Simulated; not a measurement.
# TaRu: response to strain, part 2 of 2

TaRu is deformed so: zz strain of +2 %. What stress and forces result, by LAPW, PAW and all-electron datasets made for the crystal?

DFT LDA; a database cell (COD). «Crystal datasets» are all-electron PAW datasets made for this crystal. The steps go on from the part before.

## Step 5: Datasets made for this crystal

input.yaml

```yaml
crystal:
  lattice:
    - [3.053, 0.0, 0.0]
    - [0.0, 3.053, 0.0]
    - [0.0, 0.0, 3.45678]
  atoms:
    - { symbol: Ta, position: [0.5, 0.5, 0.5] }
    - { symbol: Ru, position: [0.0, 0.0, 0.0] }
kpoints:
  mp_grid: { grid: [11, 11, 10] }
scf:
  occupations: { method: fermi_dirac, width: 0.05 }
hamiltonian:
  xc: lda
  pseudopotentials: { kind: all_electron, datasets: crystal }
output:
  forces: true
  stress: true
  eigenvalues: true
  efg: { contact_densities: true }
```

Command:

```
> dft run input.yaml --threads 1 --pin off --max-ram 3072MiB --backend cpu --events-out ev --progress --plain --runs-dir out
```

Log:

```text
hamiltonian.pseudopotentials.datasets: crystal makes datasets for this crystal and solves the spheres of its atoms anew in each pass: cutoff 260.0 eV, the density's 1040.0 eV; for an error of 0.50 meV an atom under PBE, 1.0 meV for the cell; an energy difference from a run of another recipe may be off by several times the error for the cell, under r2SCAN by more, where some 0.1 meV an atom stays at smaller errors; Ru in spheres of 1.376 Å, 16 of its electrons in bands; Ta in spheres of 1.376 Å, 13 of its electrons in bands, 14 on its site; only band paths and densities of states list, in semicore columns, the levels of the semicore shells that are solved separately: 4f of Ta
band count auto-derived: 21 (N_el = 29.0; filled up to band 15; 19 by the electrons, moments and atoms)
Ru, Ta: output.efg is read without spin–orbit coupling, which moves field gradients at and beside such atoms by some per cent and up to a factor of two; PAW files take it under magnetization.noncollinear and magnetization.spin_orbit
Engine: dft
Pseudopotentials: kind: all_electron
Pseudopotential: Ta, paw, valence charge 27, recommended cutoff 260 eV (normal), Koelling and Harmon's equation, gaussian nucleus
Pseudopotential: Ru, paw, valence charge 16, recommended cutoff 260 eV (normal), Koelling and Harmon's equation, gaussian nucleus
Functional definition: SPW92
  exchange = slater_x
  correlation = pw_c
Crystal: 2 atoms, lattice volume = 32.220 Å³
Basis set: ecut = 260 eV, 289 PW (Γ)
Bands: 21, of which v1, the nominal top of the filled ones, is band 15 counted from 1 (14 counted from 0)
Symmetry: 16 space group operations
Space group: P4/mmm (ITA 123), of the structure as read, at distance tolerance 3.2e-5 Å
k-points: 126 of 1210
Non-local potential: Ta, projectors of the file, l = 0: 2, l = 1: 2, l = 2: 2
Non-local potential: Ru, projectors of the file, l = 0: 2, l = 1: 2, l = 2: 2
PAW form: soft (Blöchl's): semilocal exchange-correlation on the pseudo side does not see the compensation charge
PAW one-centre angular grid: Ta, 590 points (default); XC on its mesh's 1823 points in the sphere
PAW one-centre angular grid: Ru, 590 points (default); XC on its mesh's 1879 points in the sphere
Initial density: superposition of atomic densities (neutral atoms: chi_scale 0, normalization atom)
Initial wavefunctions: pseudopotential atomic-orbital guess
Functional: x = slater, c = lda
iter 1 solved again at ethr=1.40e-2 eV; its pass at ethr=1.00e-1 eV (dr2=4.06e0 eV) is discarded
SCF iter   1: F=—  HF=-547496.582379 eV  |F-HF|=—  |Δ(HF+E_count)|=         —  Δρ=1.11e-1  dr2=4.14e0  ethr=1.40e-2  ⟨swp⟩=2.1  Hψ=13139  notcnv=0
preconditioner: auto → none  [metal: Δε(μ)=0.003 eV  Ē_g=7.771 eV  σ=0.050 eV  W_gap=0.02  n_scr=6 (ndim 8)  ℏωp=23.6 eV  f_vac=0.000  D(μ)=1.79/eV (n_scr^D=18)  sad-step TF]
SCF iter   2: F=—  HF=-547495.652061 eV  |F-HF|=—  |Δ(HF+E_count)|=   9.30e-1  Δρ=6.22e-2  dr2=1.53e0  ethr=1.40e-2  ⟨swp⟩=2.0  Hψ=5292  notcnv=0
SCF iter   3: F=—  HF=-547496.446074 eV  |F-HF|=—  |Δ(HF+E_count)|=   7.94e-1  Δρ=1.58e-1  dr2=1.50e1  ethr=5.26e-3  ⟨swp⟩=3.6  Hψ=7389  notcnv=0  recentre
SCF iter   4: F=—  HF=-547494.979373 eV  |F-HF|=—  |Δ(HF+E_count)|=    1.47e0  Δρ=2.29e-2  dr2=2.62e-1  ethr=5.26e-3  ⟨swp⟩=3.1  Hψ=6781  notcnv=0
iter 5 solved again at ethr=3.58e-5 eV; its pass at ethr=9.02e-4 eV (dr2=1.04e-2 eV) is discarded
SCF iter   5: F=—  HF=-547495.036303 eV  |F-HF|=—  |Δ(HF+E_count)|=   5.69e-2  Δρ=5.52e-3  dr2=1.04e-2  ethr=3.58e-5  ⟨swp⟩=2.1  Hψ=11196  notcnv=0  defer=3
SCF iter   6: F=—  HF=-547495.040440 eV  |F-HF|=—  |Δ(HF+E_count)|=   4.14e-3  Δρ=2.62e-3  dr2=3.31e-3  ethr=3.57e-5  ⟨swp⟩=2.0  Hψ=4557  notcnv=0  defer=2
SCF iter   7: F=—  HF=-547495.041677 eV  |F-HF|=—  |Δ(HF+E_count)|=   1.24e-3  Δρ=3.05e-4  dr2=1.52e-5  ethr=1.14e-5  ⟨swp⟩=2.0  Hψ=5601  notcnv=0
SCF iter   8: F=—  HF=-547495.041681 eV  |F-HF|=—  |Δ(HF+E_count)|=   4.52e-6  Δρ=1.01e-4  dr2=1.92e-6  ethr=5.23e-8  ⟨swp⟩=3.0  Hψ=5243  notcnv=0
SCF iter   9: F=—  HF=-547495.041682 eV  |F-HF|=—  |Δ(HF+E_count)|=   3.12e-7  Δρ=2.67e-5  dr2=1.73e-7  ethr=6.61e-9  ⟨swp⟩=2.8  Hψ=4711  notcnv=0
SCF iter  10: F=-547495.041682 eV  HF=-547495.041682 eV  |F-HF|=1.86e-9  |Δ(HF+E_count)|=   1.56e-8  Δρ=3.40e-6  dr2=2.91e-9  ethr=5.97e-10  ⟨swp⟩=3.0  Hψ=5049  notcnv=0
SCF 1 converged in 10 iterations: F = -547495.041685 eV  dr2 = 2.91e-9
  Residual-converged pass: ⟨swp⟩=3.0  Hψ=5219  notcnv=0  max |occ|·‖R‖ = 5.2e-6 eV (tolerance 5.3e-6 eV)  dr2=2.82e-9  dr2_onsite=1.56e-9  max |Δocc| = 1.6e-9
SCF converged after 10 iterations
Free energy (F): -547495.041685 eV
Harris-Foulkes:  -547495.041685 eV  (|F-HF|=1.86e-9)
Internal energy: -547495.023477 eV  (E = F + TS)
E sigma→0 (E₀):  -547495.032581 eV
Entropy (-TS):   -0.018208 eV (-9.104 meV/atom)
Past the cutoff: the bands carry plane waves up to 1.75 times it, of which those up to 1.5 times it add -0.000492 eV an atom, each by itself; the spheres take 0.000310 eV an atom off the energy for waves past 1.75 times it
By the cutoff:   a pressure is off by up to 0.008 GPa (1.2 times the spheres' own share and the shells' term, over an atom's volume, and 0.004 GPa: a bound that held against runs at twice the plane waves)
Past the cutoffs: a stress includes 0.0010 GPa for waves and charges beyond them, in addition to the slope of what the spheres take
In the spheres:  the bands' charges fall short by 1.1e-6 e at most (sound up to 1e-3), those of shells solved beside the bands by 2.5e-7 e (sound up to 5e-4)
Fermi energy:    24.929182 eV
--- Per-component energies (eV) ---
  The terms above E_closure are by the made datasets' own strengths, without shells solved beside the bands.
--- Forces (eV/Å), atoms counted from 1 ---
  atom   1  Ta     0.00000000     0.00000000     0.00000000
  atom   2  Ru     0.00000000     0.00000000     0.00000000
  max |Σ_I F_I| component: 5.05e-29 eV/Å
--- Stress (GPa, compression-positive) ---
      -14.556430       0.000000       0.000000
        0.000000     -14.556430       0.000000
        0.000000       0.000000     -15.238618
  P = ⅓ Tr σ = -14.7838 GPa (-147.838 kbar)
  It holds what live shells' own plane waves past their cutoff add
--- PAW observables at the nuclei: V_zz in 10²¹ V/m², potentials from the cell's mean, atoms counted from 1 ---
  atom   1  Ta V_zz =    +1.759200   η = 0.0000   by run symmetry: allowed
            electrostatic potential = -14494.932146 V   contact ρ = 8119650.592487 e/Å³
  atom   2  Ru V_zz =    +1.960510   η = 0.0000   by run symmetry: allowed
            electrostatic potential = -6801.167740 V   contact ρ = 716505.865128 e/Å³
--- Band table (eV; the first three rows and the last of 126) ---
  k-point 0: bands = ["-47.7071", "-43.3949", "-17.7675", "-17.7169", "-17.7169", "-9.8275", "-9.6738", "-9.6738", "16.4595", "19.3095", "19.5602", "22.7024", "22.7024", "23.6736", "25.2725", "26.7756", "29.1957", "29.3282", "29.3282"]
  k-point 1: bands = ["-47.7067", "-43.3949", "-17.7698", "-17.7160", "-17.7160", "-9.8435", "-9.6748", "-9.6748", "16.6441", "19.4314", "19.6514", "22.7380", "22.7380", "23.7226", "25.0597", "26.7256", "28.8412", "28.8412", "29.0925"]
  k-point 2: bands = ["-47.7056", "-43.3949", "-17.7756", "-17.7135", "-17.7135", "-9.8852", "-9.6775", "-9.6775", "17.1757", "19.7563", "19.9199", "22.8460", "22.8460", "23.8587", "24.4909", "26.5086", "27.8565", "27.8565", "28.8177"]
  k-point 125: bands = ["-47.6800", "-43.3514", "-17.8495", "-17.8486", "-17.7646", "-10.0713", "-10.0696", "-9.9008", "21.2315", "21.4970", "21.7085", "22.0104", "22.4806", "22.4928", "24.5915", "25.4135", "28.3871", "29.8177", "32.5757"]
```

Wall time 43 s (1 thread of Intel Xeon Platinum 8488C (Sapphire Rapids), shared host); peak memory 1 GiB.

This run gives: pressure -14.78 GPa; no gap; Vzz Ta1 1.76 (η = 0.00), Ru2 1.96 (η = 0.00) (10²¹ V/m²).

## Step 6: Side by side

Stress (GPa, compression positive):

```csv
method,xx,yy,zz,yz,xz,xy
LAPW,-14.56,-14.56,-15.24,0.00,0.00,0.00
PAW,-14.68,-14.68,-15.41,0.00,0.00,0.00
crystal datasets,-14.56,-14.56,-15.24,0.00,0.00,0.00
```

| method | pressure (GPa) | Vzz Ta1 (10²¹ V/m²) | Vzz Ru2 (10²¹ V/m²) | SCF cycles, all passes |
| --- | --- | --- | --- | --- |
| LAPW | -14.78 | – | – | 12 |
| PAW | -14.92 | 1.83 | 1.88 | 6 |
| crystal datasets | -14.78 | 1.76 | 1.96 | 10 |

## Step 7: Results

The summary covers parts 1 to 2.

| quantity | value |
| --- | --- |
| pressure | LAPW -14.78, PAW -14.92, crystal datasets -14.78 GPa |
| largest shear or deviatoric stress (LAPW) | 0.46 GPa |

What this shows: The largest part of the stress beyond the pressure is 0.46 GPa in size, in the zz component; the atoms are carried along and not relaxed. No run of the undeformed cell stands beside it, so the pressure holds what the given cell had before the change. PAW: stress within 0.17 GPa of LAPW. Crystal datasets: stress within 0.01 GPa of LAPW. Spin-orbit coupling is left out, though the cell holds Ta; in elements this heavy it can shift bands and gaps by tenths of an eV.
